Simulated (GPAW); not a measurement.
# CuSn (Sorosite) (P6_3/mmc) in GPAW: a series of runs

One crystal, CuSn (Sorosite), is run at these levels: PBEsol, LDA; tasks: band structure.

All numbers are computed with GPAW 26.7.0; they aren't measurements. Logs are shortened: lines on timing, memory, paths and dates and some standing lists are left out, and cuts for length are marked. The log counts tension as positive stress, the text compression.

## (1) Starting point

The structure is hexagonal, space group P6_3/mmc (No. 194). Conventional cell: a = 4.190 Å, b = 4.190 Å, c = 5.086 Å, α = 90.00°, β = 90.00°, γ = 120.00°. Around Sn (site symmetry -6m2) lie 6 Cu at 2.73 Å. Around Cu (site symmetry -3m) lie 2 Cu at 2.54 Å and 6 Sn at 2.73 Å.

## (2) Band structure, PBEsol

File run.py:

```python
from ase import Atoms
from ase.dft.bandgap import bandgap
from ase.io import write
from ase.units import GPa
from gpaw import GPAW, PW, setup_paths

setup_paths.insert(0, '.')

atoms = Atoms(['Sn', 'Sn', 'Cu', 'Cu'],
              cell=[[4.19, 0.0, 0.0],
                    [-2.095, 3.6286464419, 0.0],
                    [0.0, 0.0, 5.086]],
              scaled_positions=[[0.6666666667, 0.3333333333, 0.75],
                                [0.3333333333, 0.6666666667, 0.25],
                                [0.0, 0.0, 0.5],
                                [0.0, 0.0, 0.0]],
              pbc=True)

calc = GPAW(mode=PW(600),
            xc='PBEsol',
            kpts={'size': (6, 6, 4), 'gamma': True},
            occupations={'name': 'fermi-dirac', 'width': 0.05},
            nbands=43,
            convergence={'density': 1e-05, 'energy': 1e-05},
            maxiter=150,
            txt='gpaw.txt')
atoms.calc = calc
energy = atoms.get_potential_energy()
forces = atoms.get_forces()
stress = atoms.get_stress()
calc.write('gs.gpw')
write('result.traj', atoms)
print(f'Energy: {energy:.6f} eV')
print('Forces (eV/A):')
print(forces.round(4))
print('Stress (GPa):', (stress / GPa).round(3))
print('Fermi level:', round(calc.get_fermi_level(), 4), 'eV')
print(f'Gap: {bandgap(calc)[0]:.4f} eV, direct: {bandgap(calc, direct=True)[0]:.4f} eV')

path = atoms.cell.bandpath('GMKGALHA,LM,KH', npoints=100, eps=1e-4)
bs_calc = calc.fixed_density(kpts=path, symmetry='off', nbands=62,
                             convergence={'bands': 'CBM+6.0', 'eigenstates': 1e-6}, txt='bands.txt')
bs = bs_calc.band_structure()
bs.write('bs.json')
print(f'Gap on the path: {bandgap(bs_calc)[0]:.4f} eV')
```

Potentials or basis: PAW data sets generated in the run's folder for this functional, pw.

On the command line:

```bash
$ gpaw-setup -f PBEsol Cu Sn
$ OMP_NUM_THREADS=1 python run.py
```

gpaw.txt:

```text
__  _  _
 | _ |_)|_||  |
 |__||  | ||/\| - 26.7.0

Input parameters:
  mode=PW(ecut=600.0),
  convergence={'density': 1e-05, 'energy': 1e-05},
  kpts=MonkhorstPack(size=(6, 6, 4), gamma=True),
  maxiter=150,
  nbands=43,
  occupations=Occupations(name='fermi-dirac', width=0.05),
  xc=XC(name='PBEsol')

Diagonalizing LCAO Hamiltonian
Converting LCAO to pw mode

             Sn

       CuSn

       Cu

Atoms  # Å, Bohr magnetons
|   | symbol |         x |        y |        z |    initial magnetic moments |
|---|--------|-----------|----------|----------|-----------------------------|
| 0 |     Sn |  2.095000 | 1.209549 | 3.814500 | ( 0.0000,  0.0000,  0.0000) |
| 1 |     Sn | -0.000000 | 2.419098 | 1.271500 | ( 0.0000,  0.0000,  0.0000) |
| 2 |     Cu |  0.000000 | 0.000000 | 2.543000 | ( 0.0000,  0.0000,  0.0000) |
| 3 |     Cu |  0.000000 | 0.000000 | 0.000000 | ( 0.0000,  0.0000,  0.0000) |

Unit cell  # Å
| periodic |         x |        y |        z |  lengths |     angles |
|----------|-----------|----------|----------|----------|------------|
|      yes |  4.190000 | 0.000000 | 0.000000 | 4.190000 |  90.000000 |
|      yes | -2.095000 | 3.628646 | 0.000000 | 4.190000 |  90.000000 |
|      yes |  0.000000 | 0.000000 | 5.086000 | 5.086000 | 120.000000 |

Number of symmetries: 12
Symmetry operations  # r_c * U_cc + t_c -> r_c
|    | kind |            matrix            |
|----|------|------------------------------|
|  0 |  σ   |  1, 1, 0,  0,-1, 0,  0, 0, 1 |
|  1 |  S6  |  1, 1, 0, -1, 0, 0,  0, 0,-1 |
|  2 |  E   |  1, 0, 0,  0, 1, 0,  0, 0, 1 |
|  3 |  C2  |  1, 0, 0, -1,-1, 0,  0, 0,-1 |
|  4 |  C2  |  0, 1, 0,  1, 0, 0,  0, 0,-1 |
|  5 |  C3  |  0, 1, 0, -1,-1, 0,  0, 0, 1 |
|  6 |  S6  |  0,-1, 0,  1, 1, 0,  0, 0,-1 |
|  7 |  σ   |  0,-1, 0, -1, 0, 0,  0, 0, 1 |
|  8 |  σ   | -1, 0, 0,  1, 1, 0,  0, 0, 1 |
|  9 |  i   | -1, 0, 0,  0,-1, 0,  0, 0,-1 |
| 10 |  C3  | -1,-1, 0,  1, 0, 0,  0, 0, 1 |
| 11 |  C2  | -1,-1, 0,  0, 1, 0,  0, 0,-1 |

BZ-sampling:
  Number of BZ points: 144
  Number of IBZ points: 24

  Monkhorst-Pack size: [6, 6, 4]
  Monkhorst-Pack shift: [0.08333333333333333, 0.08333333333333333, 0.125]

K-points  # in reciprocal-cell coordinates
|     |                                coordinates |     weight |
|-----|--------------------------------------------|------------|
|   0 | (  0.00000000,   0.00000000,   0.00000000) | 0.00694444 |
|   1 | (  0.00000000,   0.00000000,   0.25000000) | 0.01388889 |
|   2 | (  0.00000000,   0.00000000,   0.50000000) | 0.00694444 |
|   3 | (  0.16666667,   0.00000000,  -0.25000000) | 0.04166667 |
|   4 | (  0.16666667,   0.00000000,   0.00000000) | 0.04166667 |
|   5 | (  0.16666667,   0.00000000,   0.25000000) | 0.04166667 |
|   6 | (  0.16666667,   0.00000000,   0.50000000) | 0.04166667 |
|   7 | (  0.33333333,  -0.16666667,   0.00000000) | 0.04166667 |
|   8 | (  0.33333333,  -0.16666667,   0.25000000) | 0.08333333 |
|   9 | (  0.33333333,  -0.16666667,   0.50000000) | 0.04166667 |
| ... |                                            |            |
|  23 | (  0.50000000,   0.50000000,   0.50000000) | 0.02083333 |

Plane wave coefficients: 2612
Cutoff: 600.0 eV

Spin-components: 1 (collinear spins)
Bands:           43
Projectors:      24
Spin-degeneracy: 2
Datatype:        complex128

Parallelization:
  kpt:    1
  domain: 1
  band:   1

Density:
  Valence electrons: 50.0
  Components: 1
  Grid points: [24 24 30]
  Charge: 0.0  # |e|

Potential:
  Grid points: [24 24 30]

species:
  Sn:
    name:    Tin
    Z:       50.0
    valence: 14
    core:    36
    charge:  0.0  # [|e|]
    compensation charges:
      type: gauss
      rc: 0.38  # [Å]
      lmax: 2
    cutoffs:
      filter: 2.23  # [Å]
      core: 2.35  # [Å]
    projectors
    | kind |    occ | energy [eV] | rcut [Å] |
    |------|--------|-------------|----------|
    |   5s |  2.000 |     -10.584 |    1.201 |
    |   5p |  2.000 |      -3.711 |    1.270 |
    |   4d | 10.000 |     -25.798 |    1.185 |
    |    s |        |      16.628 |    1.201 |
    |    p |        |      23.501 |    1.270 |
    |    d |        |       1.413 |    1.185 |

    Using partial waves for Sn as LCAO basis

  Cu:
    name:    Copper
    Z:       29.0
    valence: 11
    core:    18
    charge:  0.0  # [|e|]
    compensation charges:
      type: gauss
      rc: 0.33  # [Å]
      lmax: 2
    cutoffs:
      filter: 2.06  # [Å]
      core: 2.43  # [Å]
    projectors
    | kind |    occ | energy [eV] | rcut [Å] |
    |------|--------|-------------|----------|
    |   4s |  1.000 |      -4.607 |    1.164 |
    |   4p |  0.000 |      -0.637 |    1.164 |
    |   3d | 10.000 |      -5.060 |    1.058 |
    |    s |        |      22.604 |    1.164 |
    |    p |        |      26.574 |    1.164 |
    |    d |        |      22.151 |    1.058 |

    Using partial waves for Cu as LCAO basis

Reference energy: -425840.767671  # eV

eigensolver:
  PPCG
  Converge bands: occupied
  niter=2

density mixing:
  MSR1-Mixer
  Pratt-step length: 0.05
  Maximum mixing coefficient: 0.75
  Old densities: 10
  SVD Regularization: 0.005
  Good broyden scale: 1.0
  Trust region scale: 1.0
  Backstep threshold: 4.0
  History deletion threshold: 6.0
  Fourier metric: weight=20.0, sigma=0.015

occupation numbers:
  Fermi-Dirac:
    width: 0.0500  # eV

poisson solver:
  ecut: 4800.0  # eV

xc functional:
  name: PBEsol with 2 nearest neighbor stencil

convergence criteria:
[... 6 lines left out ...]
|iter     | |      energy | eigst |  dens |
|---------|-|-------------|-------|-------|
|iter:   1| |  -20.194423 | +0.37 |       |
|iter:   2| |  -18.807475 | -1.48 | -1.08 |
|iter:   3| |  -17.587722 | -1.55 | -1.19 |
|iter:   4| |  -17.547222 | -3.27 | -1.70 |
|iter:   5| |  -17.518195 | -3.05 | -1.81 |
|iter:   6| |  -17.516308 | -4.00 | -2.38 |
|iter:   7| |  -17.514346 | -4.38 | -2.59 |
|iter:   8| |  -17.514158 | -5.03 | -2.94 |
|iter:   9| |  -17.514157c| -6.48 | -3.80 |
|iter:  10| |  -17.514161c| -7.00 | -4.15 |
|iter:  11| |  -17.514161c| -7.66c| -4.49 |
|iter:  12| |  -17.514160c| -8.28c| -5.17c|

Converged in 12 steps
Energy contributions relative to reference atoms: (reference = -425840.767671)

Energy contributions:
  Kinetic:         -25.125139
  Coulomb:          19.711072
  Zero:              0.066587
  External:          0.000000
  Xc:              -12.154673
  Entropy:          -0.024014
  Spinorbit:         0.000000
  ----------------------------
  Free energy:     -17.526168
  Extrapolated:    -17.514160

dipole moment: (-9.164639, -15.873621, -11.124427)  # |e|*Ang

Fermi level: 7.434
Eigenvalues  # (at kpt = [0.000, 0.000, 0.000])
| band index |      eig [eV] | occ [0-2] |
|------------|---------------|-----------|
|          0 |       -13.969 |     2.000 |
|        ... |               |           |
|         15 |         3.186 |     2.000 |
|         16 |         3.724 |     2.000 |
|         17 |         3.724 |     2.000 |
|         18 |         4.120 |     2.000 |
|         19 |         4.120 |     2.000 |
|         20 |         4.621 |     2.000 |
[... 8 lines left out ...]
|         29 |        13.011 |     0.000 |
|         30 |        14.523 |     0.000 |
|        ... |               |           |
|         42 |        24.034 |     0.000 |

No gap
No difference between direct/indirect transitions

Forces  # eV/Ang
|        x |        y |        z |
|----------|----------|----------|
| -0.00000 | -0.00000 | -0.00006 |  # Sn   0
|  0.00000 |  0.00000 |  0.00006 |  # Sn   1
| -0.00000 |  0.00000 |  0.00000 |  # Cu   2
| -0.00000 |  0.00000 |  0.00000 |  # Cu   3

Stress tensor  # eV/Ang^3
|         x |         y |        z |
|-----------|-----------|----------|
|  0.024393 | -0.000000 | 0.000000 |
| -0.000000 |  0.024393 | 0.000000 |
|  0.000000 |  0.000000 | 0.023772 |

# Writing to gs.gpw (mode='')
```

bands.txt:

```text
Diagonalizing LCAO Hamiltonian
Converting LCAO to pw mode
convergence criteria:
- Maximum integral of absolute [eigenst]ate change: 1e-06 eV^2 / valence electron
maximum number of iterations: 150

SCF iterations
|iter     | |      energy | eigst |  dens |
|---------|-|-------------|-------|-------|
|iter:   1| |             | +0.70 |       |
[... 106 lines left out ...]
         [0.33333333, 0.33333333, 0.11111111],
         [0.33333333, 0.33333333, 0.16666667],
         [0.33333333, 0.33333333, 0.22222222],
         [0.33333333, 0.33333333, 0.27777778],
         [0.33333333, 0.33333333, 0.33333333],
         [0.33333333, 0.33333333, 0.38888889],
         [0.33333333, 0.33333333, 0.44444444],
         [0.33333333, 0.33333333, 0.5       ]])),
  maxiter=150,
  nbands=62,
  occupations=Occupations(name='fermi-dirac', width=0.05),
  symmetry=Symmetry(point_group=False, time_reversal=False),
  xc=XC(name='PBEsol')
```

It took 3.5 min on 1 thread of Arm Neoverse V2, shared host; peak memory 0.57 GiB.

What came out:

- Free energy: -17.5262 eV
- Pressure: -3.9 GPa
- Band gap along the path: none (metal or under the smearing width)

Levels at the corners of the path, in eV from the Fermi level:
```
point  band 22  band 23  band 24  band 25  band 26  band 27  band 28  band 29
    Γ    -2.81    -1.39     1.03     1.03     2.14     2.14     3.25     3.63
    M    -2.81    -2.07    -1.76    -1.63    -1.20     0.77     2.98     4.48
    K    -2.82    -2.82    -0.98    -0.21    -0.21     0.83     0.83     2.35
    Γ    -2.81    -1.39     1.03     1.03     2.14     2.14     3.25     3.63
    A    -3.36     1.61     1.61     2.12     2.12     2.12     2.12     4.44
    L    -3.25    -3.01    -3.01     0.21     0.21     1.51     1.51     6.22
    H    -3.32    -2.74    -2.74    -2.38    -2.38     5.36     5.36     7.53
    A    -3.36     1.61     1.61     2.12     2.12     2.12     2.12     4.44
    L    -3.25    -3.01    -3.01     0.21     0.21     1.51     1.51     6.22
    M    -2.81    -2.07    -1.76    -1.63    -1.20     0.77     2.98     4.48
    K    -2.82    -2.82    -0.98    -0.21    -0.21     0.83     0.83     2.35
    H    -3.32    -2.74    -2.74    -2.38    -2.38     5.36     5.36     7.53
```

Caveat: with these Cu and Au data sets, volumes or pressures lay over 1.5 % or 2 GPa off other programs in two to four cells of ten; spin-orbit coupling is left out, which moves the levels of the heavy elements.

## (3) Band structure, LDA

Edit run.py of step 2 so:

```diff
@@ -4,5 +4,3 @@
 from ase.units import GPa
-from gpaw import GPAW, PW, setup_paths
-
-setup_paths.insert(0, '.')
+from gpaw import GPAW, PW
 
@@ -19,3 +17,3 @@
 calc = GPAW(mode=PW(600),
-            xc='PBEsol',
+            xc='LDA',
             kpts={'size': (6, 6, 4), 'gamma': True},
```

Potentials or basis: the program's PAW data sets (release 1.2.1) made for this functional, pw.

On the command line:

```bash
$ OMP_NUM_THREADS=1 python run.py
```

Run time: 3.5 min. Hardware: 1 thread of Arm Neoverse V2, shared host; peak memory 0.56 GiB.

The run converged. Its results:

```yaml
Free_energy: -18.8304 eV
Pressure: -6.8 GPa
Band_gap_along_the_path: none (metal or under the smearing width)
```

Stress tensor (GPa, compression positive):
```
-6.71  0.00  0.00
 0.00 -6.71  0.00
 0.00  0.00 -6.90
```

Levels at the corners of the path, in eV from the Fermi level:
| point | band 23 | band 24 | band 25 | band 26 | band 27 | band 28 |
| --- | --- | --- | --- | --- | --- | --- |
| Γ | -1.41 | 1.04 | 1.04 | 2.14 | 2.14 | 3.29 |
| M | -2.03 | -1.73 | -1.59 | -1.27 | 0.77 | 3.07 |
| K | -2.85 | -0.95 | -0.18 | -0.18 | 0.82 | 0.82 |
| Γ | -1.41 | 1.04 | 1.04 | 2.14 | 2.14 | 3.29 |
| A | 1.54 | 1.54 | 2.11 | 2.11 | 2.11 | 2.11 |
| L | -3.03 | -3.03 | 0.23 | 0.23 | 1.50 | 1.50 |
| H | -2.78 | -2.78 | -2.37 | -2.37 | 5.31 | 5.31 |
| A | 1.54 | 1.54 | 2.11 | 2.11 | 2.11 | 2.11 |
| L | -3.03 | -3.03 | 0.23 | 0.23 | 1.50 | 1.50 |
| M | -2.03 | -1.73 | -1.59 | -1.27 | 0.77 | 3.07 |
| K | -2.85 | -0.95 | -0.18 | -0.18 | 0.82 | 0.82 |
| H | -2.78 | -2.78 | -2.37 | -2.37 | 5.31 | 5.31 |

Caveat: with these Cu and Au data sets, volumes or pressures lay over 1.5 % or 2 GPa off other programs in two to four cells of ten; spin-orbit coupling is left out, which moves the levels of the heavy elements.

## (4) For comparison

An earlier run on the cell as given: functional PBEsol; potentials or basis PAW data sets generated in the run's folder for this functional; cutoff 600 eV; basis pw; k mesh 7 × 7 × 5; occupations fermi-dirac, width 0.05 eV; no spin polarisation.

* Pressure: -4.3 GPa
* Band gap on the k mesh: none (metal or under the smearing width)

## (5) The runs side by side

| task | level | potentials or basis | k mesh | band path | band points | pressure (GPa) |
| --- | --- | --- | --- | --- | --- | --- |
| band structure | PBEsol | PAW data sets generated in the run's folder for this functional, pw | 6 × 6 × 4 | GMKGALHA,LM,KH | 100 | -3.9 |
| band structure | LDA | the program's PAW data sets (release 1.2.1) made for this functional, pw | 6 × 6 × 4 | GMKGALHA,LM,KH | 100 | -6.8 |
| single point | PBEsol | PAW data sets generated in the run's folder for this functional, pw | 7 × 7 × 5 | - | - | -4.3 |

Alike in all rows: no spin polarisation; cell as given; cutoff (eV) 600; smearing fermi-dirac 0.05 eV.

Caveats: with these Cu and Au data sets, volumes or pressures lay over 1.5 % or 2 GPa off other programs in two to four cells of ten; spin-orbit coupling is left out, which moves the levels of the heavy elements (some runs).

Total energies depend on the potentials used, so only differences within one code and one set of settings carry meaning.
